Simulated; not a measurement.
# TaF5: a trial structure relaxed

Where does TaF5 go from the start given, structure listed in a database for this formula (C2/m, No. 12)?

Program: an electronic-structure code. Level of theory: DFT PBE, scalar-relativistic, plane waves, PAW. These are calculated values, not measurements.

## (1) The system as given

It takes space group C2/m (No. 12, monoclinic). The conventional cell has a = 9.468 Å, b = 14.302 Å, c = 4.926 Å, α = 90.00°, β = 98.53°, γ = 90.00°. Ta (site symmetry 2) has 6 F at 1.84 to 2.07 Å as nearest neighbours. Around Ta (site symmetry m) lie 6 F at 1.84 to 2.08 Å. Around F (site symmetry 1) lie 1 Ta at 1.84 Å. Around F (site symmetry m) lie 1 Ta at 1.88 Å. F (site symmetry 1) has 2 Ta at 2.07 to 2.08 Å as nearest neighbours. Around F (site symmetry m) lie 1 Ta at 1.87 Å. Around F (site symmetry 1) lie 1 Ta at 1.87 Å.

As a file:

```cif
data_structure
_symmetry_space_group_name_H-M 'C2/m'
_symmetry_Int_Tables_number 12
_cell_length_a 9.4681
_cell_length_b 14.3020
_cell_length_c 4.9258
_cell_angle_alpha 90.000
_cell_angle_beta 98.529
_cell_angle_gamma 90.000
_cell_volume 659.64
loop_
_atom_site_label
_atom_site_type_symbol
_atom_site_symmetry_multiplicity
_atom_site_Wyckoff_symbol
_atom_site_fract_x
_atom_site_fract_y
_atom_site_fract_z
_atom_site_occupancy
Ta1 Ta 4 h 0.50000 0.70432 0.50000 1
Ta2 Ta 4 i 0.26104 0.00000 0.24306 1
F1 F 8 j 0.62941 0.09717 0.85455 1
F2 F 4 i 0.65329 0.00000 0.38678 1
F3 F 8 j 0.87748 0.09592 0.61998 1
F4 F 4 i 0.12761 0.00000 0.92240 1
F5 F 8 j 0.62115 0.21030 0.37452 1
F6 F 8 j 0.38732 0.68675 0.15754 1
```

## (2) Quick check of gap, pressure and forces

File input.yaml:

```yaml
crystal:
  lattice:
    - [4.7340378308, -7.1509998311, 0.0]
    - [4.7340378308, 7.1509998311, 0.0]
    - [-0.7305843521, 0.0, 4.8713469315]
  atoms:
    - { symbol: Ta, position: [0.79567544, 0.20432456, 0.5] }
    - { symbol: Ta, position: [0.26103972, 0.26103972, 0.24305969] }
    - { symbol: Ta, position: [0.73896028, 0.73896028, 0.75694031] }
    - { symbol: Ta, position: [0.20432456, 0.79567544, 0.5] }
    - { symbol: F, position: [0.53223738, 0.72657483, 0.85455164] }
    - { symbol: F, position: [0.65328799, 0.65328799, 0.38678129] }
    - { symbol: F, position: [0.72657483, 0.53223738, 0.85455164] }
    - { symbol: F, position: [0.78155505, 0.97340215, 0.61998289] }
    - { symbol: F, position: [0.34671201, 0.34671201, 0.61321871] }
    - { symbol: F, position: [0.27342517, 0.46776262, 0.14544836] }
    - { symbol: F, position: [0.12761403, 0.12761403, 0.92240472] }
    - { symbol: F, position: [0.21844495, 0.02659785, 0.38001711] }
    - { symbol: F, position: [0.4108587, 0.83144997, 0.37452289] }
    - { symbol: F, position: [0.70056738, 0.0740633, 0.15753779] }
    - { symbol: F, position: [0.83144997, 0.4108587, 0.37452289] }
    - { symbol: F, position: [0.5891413, 0.16855003, 0.62547711] }
    - { symbol: F, position: [0.02659785, 0.21844495, 0.38001711] }
    - { symbol: F, position: [0.9259367, 0.29943262, 0.84246221] }
    - { symbol: F, position: [0.97340215, 0.78155505, 0.61998289] }
    - { symbol: F, position: [0.16855003, 0.5891413, 0.62547711] }
    - { symbol: F, position: [0.87238597, 0.87238597, 0.07759528] }
    - { symbol: F, position: [0.46776262, 0.27342517, 0.14544836] }
    - { symbol: F, position: [0.0740633, 0.70056738, 0.15753779] }
    - { symbol: F, position: [0.29943262, 0.9259367, 0.84246221] }
basis:
  ecutwfc: 420
kpoints:
  mp_grid: { grid: [4, 4, 4] }
hamiltonian:
  xc: pbe
scf:
  occupations: { method: gaussian, width: 0.1 }
  lower_state_search: "off"
output:
  forces: true
  stress: true
  eigenvalues: true
```

The run is started by

```console
$ dft run input.yaml --threads 4 --pin off --max-ram 10240MiB --backend cpu --events-out ev --progress --plain --runs-dir out
```

Log, shortened:

```text
Warning: RAYON_NUM_THREADS=4 ignored (pool sized by the plan → 4); use --threads N
[...]
Pseudopotentials: kind: paw
Pseudopotential: Ta, paw, valence charge 13, recommended cutoff 420 eV (normal), Ta.paw
Pseudopotential: F, paw, valence charge 7, recommended cutoff 420 eV (normal), F.paw
Functional definition: PBE
[...]
Crystal: 24 atoms, lattice volume = 329.820 Å³
Basis set: ecut = 420 eV, 6435 PW (Γ), exchange–correlation on 120×120×72 points (8 copies of the dense FFT grid, shifted against one another)
Bands: 120, of which v1, the nominal top of the filled ones, is band 96 counted from 1 (95 counted from 0)
Symmetry: 4 space group operations
Space group: C2/m (ITA 12), of the structure as read, at distance tolerance 6.9e-5 Å
[...]
E sigma→0 (E₀):  -55917.852342 eV
Fermi energy:    3.980678 eV
[...]
--- Forces (eV/Å), atoms counted from 1 ---
  atom   1  Ta    -0.00000000     0.09852403     0.00000000
  atom   2  Ta     0.06435994    -0.00000000    -0.03437273
  atom   3  Ta    -0.06435994     0.00000000     0.03437273
  atom   4  Ta     0.00000000    -0.09852403    -0.00000000
  atom   5  F     -0.10237689     0.11191539     0.06278797
  atom   6  F     -0.05778278     0.00000000    -0.09424337
  atom   7  F     -0.10237689    -0.11191539     0.06278797
  atom   8  F      0.01451812    -0.00373033    -0.00982917
[...]
--- Stress (GPa, compression-positive) ---
        3.768173      -0.000000      -0.105828
       -0.000000       3.829428       0.000000
       -0.105828       0.000000       3.682856
  P = ⅓ Tr σ = 3.7602 GPa (37.602 kbar)
--- Band table (eV; the first three rows and the last of 24) ---
[...]
```

Wall time 8.9 s (4 threads of Intel Xeon 6975P-C (Granite Rapids), shared host); peak memory 1.5 GiB.

From the probe: pressure 3.8 GPa, largest force 0.16 eV/Å, gap on this mesh 5.72 eV. By this gap the next run takes a mesh of 4×4×6 and a smearing of 0.02 eV.

(Part 1 of 3 ends here.)
